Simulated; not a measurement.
## Molecular dynamics of Al6SiN6Cl2

Input:

```yaml
crystal:
  lattice:
    - [5.386678, 0.0, 0.0]
    - [-2.693339, 5.217128, 0.0]
    - [0.0, 0.0, 17.277817]
  atoms:
    - { symbol: Al, position: [0.6666667, 0.0, 0.0578777] }
    - { symbol: Al, position: [0.1055428, 0.5444189, 0.1008323] }
    - { symbol: "N", position: [0.4926347, 0.651936, 0.090695] }
    - { symbol: "N", position: [0.9315108, 0.1963549, 0.1336495] }
    - { symbol: Al, position: [0.2110856, 0.0888378, 0.1437868] }
    - { symbol: Al, position: [0.6499617, 0.6332567, 0.1867414] }
    - { symbol: "N", position: [0.0370536, 0.7407738, 0.1766041] }
    - { symbol: "N", position: [0.4759297, 0.2851927, 0.2195587] }
    - { symbol: Al, position: [0.7555045, 0.1776756, 0.229696] }
    - { symbol: Al, position: [0.1943806, 0.7220945, 0.2726505] }
    - { symbol: "N", position: [0.5814725, 0.8296116, 0.2625133] }
    - { symbol: "N", position: [0.0203486, 0.3740305, 0.3054678] }
    - { symbol: Si, position: [0.8279384, 0.1513808, 0.5142309] }
    - { symbol: Cl, position: [0.7375631, -0.1603217, 0.5864623] }
    - { symbol: Cl, position: [0.9183137, 0.4630834, 0.5864623] }
basis:
  ecutwfc: 420.0
kpoints:
  mp_grid: { grid: [2, 2, 1] }
hamiltonian:
  xc: lda
  pseudopotentials: { kind: paw, paw: { folder: soft_1 } }
scf:
  occupations: { method: fermi_dirac, width: 0.05 }
  lower_state_search: "off"
md:
  timestep: 1.5
  n_steps: 500
  ensemble: nve
  initial_velocities: zero
  seed: 141358
  initial_site_velocities:
    - { site: 12, velocity: [0.0, 0.0, -0.004415] }
    - { site: 13, velocity: [0.0, 0.0, -0.004415] }
    - { site: 14, velocity: [0.0, 0.0, -0.004415] }
  constraints: [{ sites: [0] }]
```

Command:

```bash
$ dft run input.yaml --threads 1 --pin off --max-ram 3072MiB --backend cpu --events-out ev --progress --plain --runs-dir out
```

It starts from an unrelaxed structure (largest force component 2.40 eV/Å).

Output, in part (step lines):

```
md step     0: t =     0.00 fs  T =    55.3 K  F+E_penalty+E_count = -8020.85114346 eV  E_kin = 0.099986 eV  conserved = -8020.75115738 eV  (18 SCF iters)
md step     1: t =     1.50 fs  T =    72.0 K  F+E_penalty+E_count = -8020.88159033 eV  E_kin = 0.130303 eV  conserved = -8020.75128781 eV  (9 SCF iters)
md step     2: t =     3.00 fs  T =   120.0 K  F+E_penalty+E_count = -8020.96873793 eV  E_kin = 0.217071 eV  conserved = -8020.75166699 eV  (11 SCF iters)
md step     3: t =     4.50 fs  T =   195.8 K  F+E_penalty+E_count = -8021.10655572 eV  E_kin = 0.354290 eV  conserved = -8020.75226591 eV  (12 SCF iters)
md step     4: t =     6.00 fs  T =   294.2 K  F+E_penalty+E_count = -8021.28551485 eV  E_kin = 0.532472 eV  conserved = -8020.75304285 eV  (12 SCF iters)
md step     5: t =     7.50 fs  T =   408.5 K  F+E_penalty+E_count = -8021.49327020 eV  E_kin = 0.739323 eV  conserved = -8020.75394722 eV  (6 SCF iters)
md step     6: t =     9.00 fs  T =   530.8 K  F+E_penalty+E_count = -8021.71552945 eV  E_kin = 0.960617 eV  conserved = -8020.75491208 eV  (6 SCF iters)
md step     7: t =    10.50 fs  T =   652.8 K  F+E_penalty+E_count = -8021.93714727 eV  E_kin = 1.181295 eV  conserved = -8020.75585198 eV  (5 SCF iters)
[... lines left out ...]
md step   500: t =   750.00 fs  T =  2122.4 K  F+E_penalty+E_count = -8024.60316253 eV  E_kin = 3.840850 eV  conserved = -8020.76231277 eV  (12 SCF iters)
```

The steps, from the saved trajectory:

```json
{"time (fs)": "0.0", "T (K)": "55", "potential energy less start (eV)": "0.000", "conserved less start (meV/atom)": "0.00"}
{"time (fs)": "24.0", "T (K)": "1109", "potential energy less start (eV)": "-1.911", "conserved less start (meV/atom)": "-0.32"}
{"time (fs)": "48.0", "T (K)": "1045", "potential energy less start (eV)": "-1.796", "conserved less start (meV/atom)": "-0.35"}
{"time (fs)": "72.0", "T (K)": "913", "potential energy less start (eV)": "-1.556", "conserved less start (meV/atom)": "-0.32"}
{"time (fs)": "96.0", "T (K)": "1094", "potential energy less start (eV)": "-1.884", "conserved less start (meV/atom)": "-0.28"}
{"time (fs)": "120.0", "T (K)": "1218", "potential energy less start (eV)": "-2.107", "conserved less start (meV/atom)": "-0.24"}
{"time (fs)": "144.0", "T (K)": "1049", "potential energy less start (eV)": "-1.801", "conserved less start (meV/atom)": "-0.20"}
{"time (fs)": "168.0", "T (K)": "1696", "potential energy less start (eV)": "-2.974", "conserved less start (meV/atom)": "-0.36"}
{"time (fs)": "192.0", "T (K)": "1626", "potential energy less start (eV)": "-2.846", "conserved less start (meV/atom)": "-0.21"}
{"time (fs)": "216.0", "T (K)": "1618", "potential energy less start (eV)": "-2.831", "conserved less start (meV/atom)": "-0.26"}
{"time (fs)": "240.0", "T (K)": "1826", "potential energy less start (eV)": "-3.208", "conserved less start (meV/atom)": "-0.25"}
{"time (fs)": "264.0", "T (K)": "1880", "potential energy less start (eV)": "-3.307", "conserved less start (meV/atom)": "-0.32"}
{"time (fs)": "288.0", "T (K)": "1823", "potential energy less start (eV)": "-3.204", "conserved less start (meV/atom)": "-0.40"}
{"time (fs)": "312.0", "T (K)": "1216", "potential energy less start (eV)": "-2.105", "conserved less start (meV/atom)": "-0.32"}
{"time (fs)": "336.0", "T (K)": "1690", "potential energy less start (eV)": "-2.965", "conserved less start (meV/atom)": "-0.42"}
{"time (fs)": "360.0", "T (K)": "2120", "potential energy less start (eV)": "-3.745", "conserved less start (meV/atom)": "-0.63"}
{"time (fs)": "384.0", "T (K)": "1678", "potential energy less start (eV)": "-2.940", "conserved less start (meV/atom)": "-0.26"}
{"time (fs)": "408.0", "T (K)": "1517", "potential energy less start (eV)": "-2.649", "conserved less start (meV/atom)": "-0.17"}
{"time (fs)": "432.0", "T (K)": "1902", "potential energy less start (eV)": "-3.345", "conserved less start (meV/atom)": "-0.20"}
{"time (fs)": "456.0", "T (K)": "2234", "potential energy less start (eV)": "-3.944", "conserved less start (meV/atom)": "-0.08"}
{"time (fs)": "480.0", "T (K)": "2542", "potential energy less start (eV)": "-4.517", "conserved less start (meV/atom)": "-1.07"}
{"time (fs)": "504.0", "T (K)": "1843", "potential energy less start (eV)": "-3.248", "conserved less start (meV/atom)": "-0.88"}
{"time (fs)": "528.0", "T (K)": "1942", "potential energy less start (eV)": "-3.419", "conserved less start (meV/atom)": "-0.31"}
{"time (fs)": "552.0", "T (K)": "2096", "potential energy less start (eV)": "-3.696", "conserved less start (meV/atom)": "-0.18"}
{"time (fs)": "576.0", "T (K)": "2166", "potential energy less start (eV)": "-3.822", "conserved less start (meV/atom)": "-0.22"}
{"time (fs)": "600.0", "T (K)": "2001", "potential energy less start (eV)": "-3.526", "conserved less start (meV/atom)": "-0.29"}
{"time (fs)": "624.0", "T (K)": "1998", "potential energy less start (eV)": "-3.517", "conserved less start (meV/atom)": "-0.16"}
{"time (fs)": "648.0", "T (K)": "1834", "potential energy less start (eV)": "-3.222", "conserved less start (meV/atom)": "-0.19"}
{"time (fs)": "672.0", "T (K)": "1768", "potential energy less start (eV)": "-3.105", "conserved less start (meV/atom)": "-0.32"}
{"time (fs)": "696.0", "T (K)": "1944", "potential energy less start (eV)": "-3.426", "conserved less start (meV/atom)": "-0.54"}
{"time (fs)": "720.0", "T (K)": "1722", "potential energy less start (eV)": "-3.017", "conserved less start (meV/atom)": "-0.14"}
{"time (fs)": "744.0", "T (K)": "2096", "potential energy less start (eV)": "-3.701", "conserved less start (meV/atom)": "-0.51"}
```

The run went to its last step. The conserved energy stayed within 1.2 meV per atom of its start (net change -0.74 meV per atom), so the integration is sound. A run of 0.75 ps of so small a system gives no equilibrium averages. Limits of this set-up: coarse k mesh, thin slab, slab without dipole correction, PAW files made for another functional.

Mean squared displacements from the first frame to the last: Al 1.74 Å², N 1.46 Å², Si 5.81 Å², Cl 10.53 Å².

Last frame:

```xyz
15
Lattice="5.3867 0.0000 0.0000 -2.6933 5.2171 0.0000 0.0000 0.0000 17.2778" Properties=species:S:1:pos:R:3
Al 3.591 0.000 1.000
Al -0.826 2.353 2.296
N 0.485 3.466 1.553
N 4.253 0.718 2.431
Al 0.149 -0.371 3.493
Al 1.502 2.004 3.231
N -2.299 3.003 3.427
N 1.806 0.413 3.375
Al 2.997 -0.725 3.909
Al -1.243 2.159 4.885
N 0.283 2.845 4.244
N -0.874 0.170 4.965
Si 4.421 -0.097 6.675
Cl 6.419 -0.394 7.460
Cl 3.682 2.008 7.052
```

Time of the run: 21 min on 1 thread of Arm Neoverse V2 (shared host), peak memory 0.61 GiB.
